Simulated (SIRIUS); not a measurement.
Input of a SIRIUS 7.10.0 run:

File run.py:

```python
import json, subprocess
import numpy as np
from ase import Atoms
from ase.io import read
from ase.calculators.calculator import Calculator, all_changes
from ase.units import Bohr, Hartree, GPa
from ase.spacegroup import crystal

class Sirius(Calculator):
    """Writes sirius.json, runs sirius.scf and reads out.json."""
    implemented_properties = ["energy", "free_energy", "forces", "stress", "magmom"]

    def __init__(self, config, files):
        super().__init__()
        self.config, self.files, self.calls = config, files, 0

    def calculate(self, atoms=None, properties=["energy"], system_changes=all_changes):
        super().calculate(atoms, properties, system_changes)
        symbols = atoms.get_chemical_symbols()
        types = list(dict.fromkeys(symbols))
        order = [i for t in types for i, s in enumerate(symbols) if s == t]
        frac = atoms.get_scaled_positions(wrap=False)
        m = atoms.get_initial_magnetic_moments()
        m = m if m.ndim == 2 else np.c_[0 * m, 0 * m, m]
        spin = self.config["parameters"]["num_mag_dims"] > 0
        rows = {t: [list(frac[i]) + (list(m[i]) if spin else []) for i in order if symbols[i] == t] for t in types}
        cell = {"lattice_vectors": (atoms.cell[:] / Bohr).tolist(), "atom_types": types, "atom_files": self.files, "atoms": rows}
        json.dump({**self.config, "unit_cell": cell}, open("sirius.json", "w"), indent=1)
        self.calls += 1
        with open(f"sirius_{self.calls:03d}.out", "w") as log:
            subprocess.run(["sirius.scf", "--input=sirius.json", "--output=out.json"], stdout=log, stderr=subprocess.STDOUT, check=True)
        gs = json.load(open("out.json"))["ground_state"]
        if not gs["converged"]:
            raise RuntimeError("SCF did not converge")
        self.results = {"energy": gs["energy"]["free"] * Hartree, "free_energy": gs["energy"]["free"] * Hartree}
        if "forces" in gs:
            f = np.zeros((len(atoms), 3))
            f[order] = np.array(gs["forces"]) * Hartree / Bohr
            self.results["forces"] = f
        if "stress" in gs:
            s = np.array(gs["stress"]) * Hartree / Bohr**3
            self.results["stress"] = s.flat[[0, 4, 8, 5, 2, 1]]
        if spin:
            self.results["magmom"] = gs["magnetisation"]["total"][2]

atoms = crystal(['Zr', 'B'], [(0.0, 0.0, 0.0), (0.5, 0.0, 0.0)],
                spacegroup=225, setting=1, cellpar=[4.65, 4.65, 4.65, 90.0, 90.0, 90.0])
atoms.set_initial_magnetic_moments([[0.354, 0.354, 0.0], [0.354, 0.354, 0.0], [0.354, 0.354, 0.0], [0.354, 0.354, 0.0], [0.0, 0.0, 0.0], [0.0, 0.0, 0.0], [0.0, 0.0, 0.0], [0.0, 0.0, 0.0]])
config = {
    "control": {
        "processing_unit": 'cpu',
        "verbosity": 2,
        "num_bands_to_print": 82,
        "print_forces": True,
        "print_stress": True,
    },
    "parameters": {
        "electronic_structure_method": 'pseudopotential',
        "xc_functionals": ['XC_GGA_X_RPBE', 'XC_GGA_C_PBE'],
        "gk_cutoff": 6.4,
        "pw_cutoff": 20.0,
        "ngridk": [3, 3, 3],
        "shiftk": [0, 0, 0],
        "smearing": 'cold',
        "smearing_width": 0.0049979078,
        "num_bands": 82,
        "num_mag_dims": 3,
        "num_dft_iter": 100,
        "energy_tol": 1e-08,
        "density_tol": 1e-06,
    },
    "iterative_solver": {
        "type": 'davidson',
        "min_tolerance": 1e-10,
    },
    "mixer": {
        "type": 'anderson',
        "beta": 0.5,
        "max_history": 8,
    },
    "settings": {
        "tol_ne": 1e-10,
        "smooth_initial_mag": True,
    },
}
dft = Sirius(config, {'B': 'B.json', 'Zr': 'Zr.json'})
atoms.calc = dft
results = {"symbols": atoms.get_chemical_symbols(), "cell": atoms.cell[:].tolist(), "frac": atoms.get_scaled_positions(wrap=False).tolist(), "steps": []}

def note():
    results["steps"].append({"energy": atoms.get_potential_energy(), "cell": atoms.cell[:].tolist(), "positions": atoms.positions.tolist(),
                             "forces": atoms.get_forces().tolist(), "stress": atoms.get_stress().tolist()})
    json.dump(results, open("results.json", "w"))

note()
print("free energy (eV):", round(atoms.get_potential_energy(), 6))
print("forces (eV/A):\n", atoms.get_forces().round(5))
print("stress (GPa, Voigt, tension positive):", (atoms.get_stress() / GPa).round(4))
json.dump(results, open("results.json", "w"))
```

Potentials or basis: JTH 2.0 PBE (PAW).

The run is started by

```bash
$ upf_to_json B.GGA_PBE-JTH.UPF
$ upf_to_json Zr.GGA_PBE-JTH.UPF
$ OMP_NUM_THREADS=1 python run.py
```

Predict the pressure.

37.3 GPa.

Estimate the band gap on the k mesh.

none (metal or under the smearing width).

Estimate the net moment.

0.00 μB per cell.

Estimate the absolute moment.

0.00 μB per cell.

Moments on the atoms (μB; x, y, z):
```
Zr  0.00 0.00 0.00
Zr  0.00 0.00 0.00
Zr  0.00 0.00 0.00
Zr  0.00 0.00 0.00
B   0.00 0.00 0.00
B   0.00 0.00 0.00
B   0.00 0.00 0.00
B   0.00 0.00 0.00
```

Caveat: the k mesh is coarse (spacing up to 0.45 Å⁻¹), so the values aren't converged; the pressure on the cell as given is tens of GPa; the moments on the atoms are sums over spheres of half the shortest distance (1.6 Å at most), made after the run; the PAW data sets were made with another functional, which shifts forces and pressure a little.

Run time: the RPBE single point behind this (8 atoms in its input) took 7.5 min of wall time on one thread of Arm Neoverse V2. The host was shared with other jobs.
